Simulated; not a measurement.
# ScPt: a two-dimensional strain map, part 2 of 3

This session takes ScPt and sets out to strain the cell in the xy plane and along z independently.

DFT PBEsol, scalar-relativistic, plane waves, PAW. Earlier steps stand in the parts before.

### 12 Point p = -0.050, q = -0.025

input.yaml reads:

```yaml
crystal:
  lattice:
    - [3.1065, 0.0, 0.0]
    - [0.0, 3.1065, 0.0]
    - [0.0, 0.0, 3.18825]
  atoms:
    - { symbol: Sc, position: [0.5, 0.5, 0.5] }
    - { symbol: Pt, position: [0.0, 0.0, 0.0] }
basis:
  ecutwfc: 420
kpoints:
  mp_grid: { grid: [14, 14, 14] }
hamiltonian:
  xc: pbesol
scf:
  occupations: { method: gaussian, width: 0.15 }
output:
  forces: true
  stress: true
  eigenvalues: true
```

Launch:

```sh
> dft run input.yaml --threads 1 --pin off --max-ram 2560MiB --backend cpu --events-out ev --progress --plain --runs-dir out
```

Standard output, cut to the lines that bear on the results:

```text
[...]
SCF converged after 6 iterations
Free energy (F): -14497.354315 eV
[...]
E sigma→0 (E₀):  -14497.347201 eV
Entropy (-TS):   -0.014228 eV (-7.114 meV/atom)
Fermi energy:    19.891612 eV
[...]
--- Forces (eV/Å), atoms counted from 1 ---
  atom   1  Sc     0.00000000     0.00000000     0.00000000
  atom   2  Pt    -0.00000000    -0.00000000     0.00000000
[...]
--- Stress (GPa, compression-positive) ---
       23.951014       0.000000       0.000000
        0.000000      23.951014       0.000000
        0.000000       0.000000      21.634138
  P = ⅓ Tr σ = 23.1787 GPa (231.787 kbar)
--- Band table (eV; the first three rows and the last of 288) ---
  k-point 0: bands = ["-79.1690", "-33.3619", "-33.3464", "-33.3464", "-29.3571", "-7.9939", "-7.9597", "-7.9597", "11.0334", "13.6810", "13.6963", "16.5945", "16.5945", "16.7694", "21.4091", "21.6627", "23.9516", "23.9635", "23.9635"]
[...]
```

Wall time 8.9 s (1 thread of Arm Neoverse V2, shared host); peak memory 0.42 GiB.

### 13 At p = -0.050, q = 0.025

input.yaml: that of step 12 with these lines changed.

```diff
@@ -4,3 +4,3 @@
     - [0.0, 3.1065, 0.0]
-    - [0.0, 0.0, 3.18825]
+    - [0.0, 0.0, 3.35175]
   atoms:
```

Launch:

```sh
> dft run input.yaml --threads 1 --pin off --max-ram 2560MiB --backend cpu --events-out ev --progress --plain --runs-dir out
```

Standard output, cut to the lines that bear on the results:

```text
Warning: RAYON_NUM_THREADS=1 ignored (pool sized by the plan → 1); use --threads N
[...]
Pseudopotentials: kind: paw
Pseudopotential: Sc, paw, valence charge 11, recommended cutoff 420 eV (normal), Sc.paw
Pseudopotential: Pt, paw, valence charge 18, recommended cutoff 420 eV (normal), Pt.paw
Functional definition: PBEsol
[...]
Crystal: 2 atoms, lattice volume = 32.346 Å³
[...]
--- Stress (GPa, compression-positive) ---
       13.135030       0.000000       0.000000
        0.000000      13.135030       0.000000
        0.000000       0.000000       9.322216
  P = ⅓ Tr σ = 11.8641 GPa (118.641 kbar)
--- Band table (eV; the first three rows and the last of 288) ---
  k-point 0: bands = ["-80.1865", "-34.3722", "-34.3504", "-34.3504", "-30.6372", "-9.2994", "-9.2230", "-9.2230", "10.1543", "12.9043", "12.9352", "15.5361", "15.5361", "15.9750", "19.9489", "20.5948", "22.5767", "22.6027", "22.6027"]
[...]
```

It took 7 s on 1 thread of Arm Neoverse V2, shared host; peak memory 0.42 GiB.

### 14 Point p = -0.025, q = -0.050

input.yaml: that of step 13 with these lines changed.

```diff
@@ -2,5 +2,5 @@
   lattice:
-    - [3.1065, 0.0, 0.0]
-    - [0.0, 3.1065, 0.0]
-    - [0.0, 0.0, 3.35175]
+    - [3.18825, 0.0, 0.0]
+    - [0.0, 3.18825, 0.0]
+    - [0.0, 0.0, 3.1065]
   atoms:
```

Launch:

```sh
> dft run input.yaml --threads 1 --pin off --max-ram 2560MiB --backend cpu --events-out ev --progress --plain --runs-dir out
```

Standard output, cut to the lines that bear on the results:

```text
[...]
SCF converged after 6 iterations
Free energy (F): -14497.457159 eV
[...]
E sigma→0 (E₀):  -14497.450388 eV
Entropy (-TS):   -0.013542 eV (-6.771 meV/atom)
Fermi energy:    19.283874 eV
[...]
--- Forces (eV/Å), atoms counted from 1 ---
  atom   1  Sc     0.00000000     0.00000000     0.00000000
  atom   2  Pt    -0.00000000    -0.00000000     0.00000000
[...]
--- Stress (GPa, compression-positive) ---
       16.639058       0.000000       0.000000
        0.000000      16.639058       0.000000
        0.000000       0.000000      17.968773
  P = ⅓ Tr σ = 17.0823 GPa (170.823 kbar)
--- Band table (eV; the first three rows and the last of 288) ---
  k-point 0: bands = ["-79.6951", "-33.8753", "-33.8753", "-33.8698", "-30.0272", "-8.6541", "-8.6541", "-8.6217", "10.5738", "13.2883", "13.2927", "16.0188", "16.1903", "16.1903", "20.7680", "21.0251", "23.2325", "23.2325", "23.2433"]
[...]
```

Wall time 6.8 s (1 thread of Arm Neoverse V2, shared host); peak memory 0.42 GiB.

### 15 Point p = -0.025, q = 0.000

input.yaml: that of step 14 with these lines changed.

```diff
@@ -4,3 +4,3 @@
     - [0.0, 3.18825, 0.0]
-    - [0.0, 0.0, 3.1065]
+    - [0.0, 0.0, 3.27]
   atoms:
```

Launch:

```sh
> dft run input.yaml --threads 1 --pin off --max-ram 2560MiB --backend cpu --events-out ev --progress --plain --runs-dir out
```

Standard output, cut to the lines that bear on the results:

```text
[...]
SCF converged after 6 iterations
Free energy (F): -14497.578174 eV
[...]
E sigma→0 (E₀):  -14497.571177 eV
Entropy (-TS):   -0.013994 eV (-6.997 meV/atom)
Fermi energy:    18.117012 eV
[...]
--- Forces (eV/Å), atoms counted from 1 ---
  atom   1  Sc     0.00000000    -0.00000000    -0.00000000
  atom   2  Pt    -0.00000000     0.00000000     0.00000000
[...]
--- Stress (GPa, compression-positive) ---
        7.655785      -0.000000      -0.000000
       -0.000000       7.655785      -0.000000
       -0.000000      -0.000000       5.250827
  P = ⅓ Tr σ = 6.8541 GPa (68.541 kbar)
--- Band table (eV; the first three rows and the last of 288) ---
  k-point 0: bands = ["-80.6876", "-34.8689", "-34.8542", "-34.8542", "-31.3192", "-9.9537", "-9.9289", "-9.9289", "9.7115", "12.5245", "12.5399", "15.0967", "15.0967", "15.2500", "19.5626", "19.7817", "21.8448", "21.8535", "21.8535"]
[...]
```

Run time: 9.3 s. Hardware: 1 thread of Arm Neoverse V2, shared host; peak memory 0.43 GiB.

### 16 p = -0.025, q = 0.050

input.yaml: that of step 15 with these lines changed.

```diff
@@ -4,3 +4,3 @@
     - [0.0, 3.18825, 0.0]
-    - [0.0, 0.0, 3.27]
+    - [0.0, 0.0, 3.4335]
   atoms:
```

Launch:

```sh
> dft run input.yaml --threads 1 --pin off --max-ram 2560MiB --backend cpu --events-out ev --progress --plain --runs-dir out
```

Standard output, cut to the lines that bear on the results:

```text
[...]
SCF converged after 6 iterations
Free energy (F): -14497.581931 eV
[...]
E sigma→0 (E₀):  -14497.573546 eV
Entropy (-TS):   -0.016770 eV (-8.385 meV/atom)
Fermi energy:    17.069473 eV
[...]
--- Forces (eV/Å), atoms counted from 1 ---
  atom   1  Sc     0.00000000    -0.00000000    -0.00000000
  atom   2  Pt    -0.00000000     0.00000000     0.00000000
[...]
--- Stress (GPa, compression-positive) ---
        0.268394      -0.000000       0.000000
       -0.000000       0.268394      -0.000000
        0.000000      -0.000000      -4.045504
  P = ⅓ Tr σ = -1.1696 GPa (-11.696 kbar)
--- Band table (eV; the first three rows and the last of 288) ---
  k-point 0: bands = ["-81.6033", "-35.7796", "-35.7599", "-35.7599", "-32.5013", "-11.1499", "-11.0966", "-11.0966", "8.9364", "11.8113", "11.8438", "14.1399", "14.1399", "14.5248", "18.2355", "18.7969", "20.5890", "20.6088", "20.6088"]
[...]
```

It took 7.3 s on 1 thread of Arm Neoverse V2, shared host; peak memory 0.43 GiB.

### 17 Point p = 0.000, q = -0.025

input.yaml: that of step 16 with these lines changed.

```diff
@@ -2,5 +2,5 @@
   lattice:
-    - [3.18825, 0.0, 0.0]
-    - [0.0, 3.18825, 0.0]
-    - [0.0, 0.0, 3.4335]
+    - [3.27, 0.0, 0.0]
+    - [0.0, 3.27, 0.0]
+    - [0.0, 0.0, 3.18825]
   atoms:
```

Launch:

```sh
> dft run input.yaml --threads 1 --pin off --max-ram 2560MiB --backend cpu --events-out ev --progress --plain --runs-dir out
```

Standard output, cut to the lines that bear on the results:

```text
[...]
SCF converged after 6 iterations
Free energy (F): -14497.603504 eV
[...]
E sigma→0 (E₀):  -14497.596808 eV
Entropy (-TS):   -0.013392 eV (-6.696 meV/atom)
Fermi energy:    17.568838 eV
[...]
--- Forces (eV/Å), atoms counted from 1 ---
  atom   1  Sc     0.00000000    -0.00000000    -0.00000000
  atom   2  Pt     0.00000000     0.00000000     0.00000000
[...]
--- Stress (GPa, compression-positive) ---
        1.859371      -0.000000       0.000000
       -0.000000       1.859371      -0.000000
        0.000000      -0.000000       3.740985
  P = ⅓ Tr σ = 2.4866 GPa (24.866 kbar)
--- Band table (eV; the first three rows and the last of 288) ---
  k-point 0: bands = ["-81.1638", "-35.3350", "-35.3350", "-35.3264", "-31.9358", "-10.5615", "-10.5615", "-10.5386", "9.3058", "12.1634", "12.1705", "14.5749", "14.7268", "14.7268", "18.9770", "19.1998", "21.1890", "21.1890", "21.1970"]
[...]
```

Wall time 7.4 s (1 thread of Arm Neoverse V2, shared host); peak memory 0.43 GiB.

### 18 p = 0.000, q = 0.025

input.yaml: that of step 17 with these lines changed.

```diff
@@ -4,3 +4,3 @@
     - [0.0, 3.27, 0.0]
-    - [0.0, 0.0, 3.18825]
+    - [0.0, 0.0, 3.35175]
   atoms:
```

Launch:

```sh
> dft run input.yaml --threads 1 --pin off --max-ram 2560MiB --backend cpu --events-out ev --progress --plain --runs-dir out
```

Standard output, cut to the lines that bear on the results:

```text
Warning: RAYON_NUM_THREADS=1 ignored (pool sized by the plan → 1); use --threads N
[...]
Pseudopotentials: kind: paw
Pseudopotential: Sc, paw, valence charge 11, recommended cutoff 420 eV (normal), Sc.paw
Pseudopotential: Pt, paw, valence charge 18, recommended cutoff 420 eV (normal), Pt.paw
Functional definition: PBEsol
[...]
Crystal: 2 atoms, lattice volume = 35.840 Å³
[...]
--- Stress (GPa, compression-positive) ---
       -4.057407       0.000000       0.000000
        0.000000      -4.057407       0.000000
        0.000000       0.000000      -6.225892
  P = ⅓ Tr σ = -4.7802 GPa (-47.802 kbar)
--- Band table (eV; the first three rows and the last of 288) ---
  k-point 0: bands = ["-82.0644", "-36.2357", "-36.2237", "-36.2237", "-33.1211", "-11.7494", "-11.7326", "-11.7326", "8.5424", "11.4631", "11.4765", "13.7355", "13.7355", "13.8692", "17.8754", "18.0664", "19.9264", "19.9333", "19.9333"]
[...]
```

Run time: 7.5 s. Hardware: 1 thread of Arm Neoverse V2, shared host; peak memory 0.43 GiB.

### 19 At p = 0.025, q = -0.050

input.yaml: that of step 18 with these lines changed.

```diff
@@ -2,5 +2,5 @@
   lattice:
-    - [3.27, 0.0, 0.0]
-    - [0.0, 3.27, 0.0]
-    - [0.0, 0.0, 3.35175]
+    - [3.35175, 0.0, 0.0]
+    - [0.0, 3.35175, 0.0]
+    - [0.0, 0.0, 3.1065]
   atoms:
@@ -20 +20,5 @@
   eigenvalues: true
+  write_density: true
+  write_potential: true
+  elf: true
+  volumetric_format: npy
```

Launch:

```sh
> dft run input.yaml --threads 1 --pin off --max-ram 2560MiB --backend cpu --events-out ev --progress --plain --runs-dir out
```

Standard output, cut to the lines that bear on the results:

```text
[...]
SCF converged after 6 iterations
Free energy (F): -14497.588767 eV
[...]
E sigma→0 (E₀):  -14497.582034 eV
Entropy (-TS):   -0.013465 eV (-6.732 meV/atom)
Fermi energy:    17.090580 eV
[...]
--- Forces (eV/Å), atoms counted from 1 ---
  atom   1  Sc     0.00000000     0.00000000     0.00000000
  atom   2  Pt    -0.00000000     0.00000000     0.00000000
[...]
--- Stress (GPa, compression-positive) ---
       -2.297213       0.000000       0.000000
        0.000000      -2.297213       0.000000
        0.000000       0.000000       0.314402
  P = ⅓ Tr σ = -1.4267 GPa (-14.267 kbar)
--- Band table (eV; the first three rows and the last of 288) ---
  k-point 0: bands = ["-81.6253", "-35.7892", "-35.7857", "-35.7857", "-32.4841", "-11.1176", "-11.1176", "-11.0557", "8.9338", "11.8057", "11.8230", "13.9620", "14.4049", "14.4049", "18.1877", "18.8608", "20.6115", "20.6115", "20.6295"]
[...]
```

It took 10 s on 1 thread of Arm Neoverse V2, shared host; peak memory 0.42 GiB.

Density in a lattice plane of the grid's cell (edges 3.35 and 3.11 Å, at 0.000 of the third edge), which holds Pt.

Values in e/Å³, 12 rows by 12 columns:
```
10.48  8.73  4.82  1.58  0.51  0.25  0.20  0.25  0.51  1.58  4.82  8.73
 6.54  5.25  2.71  0.95  0.39  0.22  0.18  0.22  0.39  0.95  2.71  5.25
 2.39  1.87  1.01  0.50  0.28  0.18  0.16  0.18  0.28  0.50  1.01  1.87
 0.75  0.64  0.46  0.30  0.20  0.15  0.13  0.15  0.20  0.30  0.46  0.64
 0.35  0.32  0.27  0.21  0.16  0.13  0.12  0.13  0.16  0.21  0.27  0.32
 0.27  0.25  0.22  0.18  0.14  0.12  0.11  0.12  0.14  0.18  0.22  0.25
 0.35  0.32  0.27  0.21  0.16  0.13  0.12  0.13  0.16  0.21  0.27  0.32
 0.75  0.64  0.46  0.30  0.20  0.15  0.13  0.15  0.20  0.30  0.46  0.64
 2.39  1.87  1.01  0.50  0.28  0.18  0.16  0.18  0.28  0.50  1.01  1.87
 6.54  5.25  2.71  0.95  0.39  0.22  0.18  0.22  0.39  0.95  2.71  5.25
10.48  8.73  4.82  1.58  0.51  0.25  0.20  0.25  0.51  1.58  4.82  8.73
12.10 10.25  5.87  1.94  0.57  0.26  0.21  0.26  0.57  1.94  5.87 10.25
```
Columns run along the first of these edges and rows up along the second, over one cell in 12 and 12 even steps from the bottom left corner. Atoms in the plane (fractional): Pt at (0.00, 0.00).

ELF in the same plane.

Ten even steps from ' ' (0.15) to '@' (0.69):
```
@@@@@@@@%%##++--::::::::::::::::::--++##%%@@@@@@
@@@@@@@@##**==----::----::----::----==**##@@@@@@
@@%%%%##**++==----------------------==++**##%%%%
##****++====--------------------------====++****
======----------------::::::----------------====
::::::::::----------::::..::::----------::::::::
::::::::----------::..........::----------::::::
::::------------::..          ..::------------::
----------------::..          ..::--------------
::::------------::..          ..::------------::
::::::::----------::..........::----------::::::
::::::::::----------::::..::::----------::::::::
======----------------::::::----------------====
##****++====--------------------------====++****
@@%%%%##**++==----------------------==++**##%%%%
@@@@@@@@##**==----::----::----::----==**##@@@@@@
@@@@@@@@%%##++--::::::::::::::::::--++##%%@@@@@@
@@@@@@@@%%##++--::::::::::::::::::--++##%%@@@@@@
```
Columns run along the first of these edges and rows up along the second, over one cell in 24 and 18 even steps from the bottom left corner. Atoms in the plane (fractional): Pt at (0.00, 0.00).

Both are smooth fields of the valence electrons: close to the nuclei they are not physical.

### 20 Point p = 0.025, q = 0.000

input.yaml: that of step 19 with these lines changed.

```diff
@@ -4,3 +4,3 @@
     - [0.0, 3.35175, 0.0]
-    - [0.0, 0.0, 3.1065]
+    - [0.0, 0.0, 3.27]
   atoms:
@@ -20,5 +20 @@
   eigenvalues: true
-  write_density: true
-  write_potential: true
-  elf: true
-  volumetric_format: npy
```

Launch:

```sh
> dft run input.yaml --threads 1 --pin off --max-ram 2560MiB --backend cpu --events-out ev --progress --plain --runs-dir out
```

Standard output, cut to the lines that bear on the results:

```text
[...]
SCF converged after 6 iterations
Free energy (F): -14497.553686 eV
[...]
E sigma→0 (E₀):  -14497.546928 eV
Entropy (-TS):   -0.013516 eV (-6.758 meV/atom)
Fermi energy:    16.013159 eV
[...]
--- Forces (eV/Å), atoms counted from 1 ---
  atom   1  Sc     0.00000000     0.00000000     0.00000000
  atom   2  Pt    -0.00000000     0.00000000     0.00000000
[...]
--- Stress (GPa, compression-positive) ---
       -8.490577       0.000000       0.000000
        0.000000      -8.490577       0.000000
        0.000000       0.000000      -6.541829
  P = ⅓ Tr σ = -7.8410 GPa (-78.410 kbar)
--- Band table (eV; the first three rows and the last of 288) ---
  k-point 0: bands = ["-82.4961", "-36.6602", "-36.6602", "-36.6512", "-33.6864", "-12.3078", "-12.3078", "-12.2922", "8.1826", "11.1304", "11.1379", "13.2621", "13.3957", "13.3957", "17.3409", "17.5350", "19.3292", "19.3292", "19.3352"]
[...]
```

Wall time 7.7 s (1 thread of Arm Neoverse V2, shared host); peak memory 0.44 GiB.

[end of part 2 of 3]
